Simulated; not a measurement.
# MgRh: trial inputs, part 2 of 2

Aim: change settings of a sound input for MgRh at random, sound and unsound, see how each run ends, and step back from each failure until it runs.

DFT PBE, scalar-relativistic, plane waves, PAW for the reference; the trials change it, as their inputs show.

These settings were drawn at random to show what each does; none of the numbers is a converged property of the crystal.

The input of step 2, to which the differences refer:

```yaml
crystal:
  lattice:
    - [3.0992, 0.0, 0.0]
    - [0.0, 3.0992, 0.0]
    - [0.0, 0.0, 3.0992]
  atoms:
    - { symbol: Mg, position: [0.0, 0.0, 0.0] }
    - { symbol: Rh, position: [0.5, 0.5, 0.5] }
basis:
  ecutwfc: 420
kpoints:
  mp_grid: { grid: [6, 6, 6] }
hamiltonian:
  xc: pbe
scf:
  occupations: { method: gaussian, width: 0.1 }
output:
  forces: true
  stress: true
  eigenvalues: true
```

**9. Trial 4**

Changes to input.yaml since step 2:

```diff
@@ -8,8 +8,8 @@
     - { symbol: Rh, position: [0.5, 0.5, 0.5] }
-basis:
-  ecutwfc: 420
+  symmetry: { detect: false }
+basis: {}
 kpoints:
-  mp_grid: { grid: [6, 6, 6] }
+  mp_grid: { grid: [2, 2, 2], shift: [0.25, 0.25, 0.25] }
 hamiltonian:
-  xc: pbe
+  xc: r2scan
 scf:
@@ -20 +20,4 @@
   eigenvalues: true
+magnetization:
+  spin_polarized: true
+  initial_magnetization: 6.0
```

Started as:

```console
$ dft run input.yaml --threads 1 --pin off --max-ram 1331MiB --backend cpu --events-out ev --progress --plain --runs-dir out
```

What it wrote, cut to the lines that bear on the results:

```text
Warning: RAYON_NUM_THREADS=1 ignored (pool sized by the plan → 1); use --threads N
[...]
Pseudopotentials: kind: paw
Pseudopotential: Mg, paw, valence charge 10, recommended cutoff 500 eV (meta_gga), Mg.paw
Pseudopotential: Rh, paw, valence charge 17, recommended cutoff 500 eV (meta_gga), Rh.paw
Functional definition: r2SCAN
[...]
Crystal: 2 atoms, lattice volume = 29.768 Å³
Basis set: ecut = 500 eV, 739 PW (Γ), exchange–correlation on 96×96×96 points (64 copies of the dense FFT grid, shifted against one another)
Bands: 21, of which v1, the nominal top of the filled ones, is band 14 counted from 1 (13 counted from 0)
Symmetry: 1 space group operations
k-points: 8
[...]
Starting moments: Σ|m| = 6 μB on 2 of 2 sites
[...]
SCF converged after 15 iterations
Magnetization: 0.7499 μB (13.8750 up, 13.1250 down)
Absolute magnetization: 0.7505 μB (∫|ρ↑−ρ↓|, with the PAW one-centre terms)
Spin contamination: 0.0055 ħ² per cell (⟨S²⟩ above its minimum at these occupations)
Per-site moments (μB) at R_I (Å): [(0.019254179011810865, 1.1071441967061022), (0.5939188388493869, 1.1071441967061022)]
Free energy (F): -8342.375817 eV
[...]
E sigma→0 (E₀):  -8342.370937 eV
Entropy (-TS):   -0.009760 eV (-4.880 meV/atom)
Fermi energy:    13.669553 eV
[...]
--- Forces (eV/Å), atoms counted from 1 ---
  atom   1  Mg     0.00000000     0.00000000     0.00000001
  atom   2  Rh     0.00000001     0.00000006    -0.00000002
[...]
--- Stress (GPa, compression-positive) ---
        1.894708      -1.403153      -1.403152
       -1.403153       1.894708      -1.403153
       -1.403152      -1.403152       1.894708
  P = ⅓ Tr σ = 1.8947 GPa (18.947 kbar)
--- Band table (eV; the first three rows and the last of 16) ---
[... band rows left out ...]
[...]
```

Wall time 16 s (1 thread of an x86-64 CPU, shared host); peak memory 0.37 GiB.

The run converges in 15 SCF iterations on 8 irreducible k-points: pressure 1.89 GPa, no gap on the mesh, cell moment 0.75 μB. It warns that the state wasn't tested for a lower one.

**10. Trial 5**

Changes to input.yaml since step 2:

```diff
@@ -9,3 +9,3 @@
 basis:
-  ecutwfc: 420
+  ecutwfc: 500
 kpoints:
@@ -13,3 +13,3 @@
 hamiltonian:
-  xc: pbe
+  xc: r2scan
 scf:
```

Started as:

```console
$ dft run input.yaml --threads 1 --pin off --max-ram 1331MiB --backend cpu --events-out ev --progress --plain --runs-dir out
```

What it wrote, cut to the lines that bear on the results:

```text
Warning: RAYON_NUM_THREADS=1 ignored (pool sized by the plan → 1); use --threads N
[...]
Pseudopotentials: kind: paw
Pseudopotential: Mg, paw, valence charge 10, recommended cutoff 500 eV (meta_gga), Mg.paw
Pseudopotential: Rh, paw, valence charge 17, recommended cutoff 500 eV (meta_gga), Rh.paw
Functional definition: r2SCAN
[...]
Crystal: 2 atoms, lattice volume = 29.768 Å³
Basis set: ecut = 500 eV, 739 PW (Γ), exchange–correlation on 96×96×96 points (64 copies of the dense FFT grid, shifted against one another)
Bands: 18, of which v1, the nominal top of the filled ones, is band 14 counted from 1 (13 counted from 0)
Symmetry: 48 space group operations
Space group: Pm-3m (ITA 221), of the structure as read, at distance tolerance 3.1e-5 Å
k-points: 20 of 216
[...]
SCF iter   1: F=—  HF=-8342.623064 eV  |F-HF|=—  |Δ(HF+E_count)|=         —  Δρ=1.20e-2  dr2=4.59e-2  dr2_τ=1.40e-2  ethr=1.77e-3  ⟨swp⟩=5.0  Hψ=1610  notcnv=0
[...]
SCF iter   7: F=-8342.647678 eV  HF=-8342.647678 eV  |F-HF|=8.23e-9  |Δ(HF+E_count)|=   4.35e-8  Δρ=1.07e-5  dr2=2.22e-8  dr2_τ=4.06e-9  ethr=3.70e-10  ⟨swp⟩=5.4  Hψ=1382  notcnv=0
[...]
SCF converged after 7 iterations
Free energy (F): -8342.647678 eV
[...]
E sigma→0 (E₀):  -8342.645000 eV
Entropy (-TS):   -0.005354 eV (-2.677 meV/atom)
Fermi energy:    13.680714 eV
[...]
--- Forces (eV/Å), atoms counted from 1 ---
  atom   1  Mg    -0.00000000     0.00000000     0.00000000
  atom   2  Rh     0.00000000    -0.00000000     0.00000000
[...]
--- Stress (GPa, compression-positive) ---
       -1.499553       0.000000       0.000000
        0.000000      -1.499553       0.000000
        0.000000       0.000000      -1.499553
  P = ⅓ Tr σ = -1.4996 GPa (-14.996 kbar)
--- Band table (eV; the first three rows and the last of 20) ---
  k-point 0: bands = ["-65.6468", "-63.2300", "-32.7403", "-32.7403", "-32.7403", "-28.3278", "-28.3278", "-28.3278", "6.4814", "10.8097", "10.8097", "13.5440", "13.5440", "13.5440", "22.6689", "22.6689", "22.6689", "25.7428"]
[...]
```

It took 2.7 s on 1 thread of an x86-64 CPU, shared host; peak memory 0.35 GiB.

The run converges in 7 SCF iterations on 20 irreducible k-points: pressure -1.50 GPa, no gap on the mesh.

**11. Summary of the trials**

The summary covers parts 1 to 2.

```
trial                                                                                                                                            keys drawn  first outcome              set back  last run, energy against the reference (per atom)  its CPU time
    1                                                                     the Hubbard term, the structure, the k-points, the occupations, the spin settings      converged                  none                                                n/a         4.7 s
    2  the Hubbard term, the band count, the charge, the k-points, the occupations, the outputs asked, the task, the functional, the grid and accuracy keys        refused  the task, the charge                                                n/a         1.6 s
    3                                                                                                                    the k-points, the mixing, the task        refused              the task                                           27.5 meV         1.9 s
    4                                                           the wavefunction cutoff, the k-points, the spin settings, the symmetry keys, the functional      converged                  none                                                n/a          16 s
    5                                                                                                                                        the functional      converged                  none                                                n/a         2.7 s
```

Of the 5 drawn inputs in this table 3 converged at once. Energies (at zero smearing) are compared only where functional, U, dispersion, potentials, charge, fields and number of atoms are the reference's. These settings were drawn at random to show what each does; none of the numbers is a converged property of the crystal.
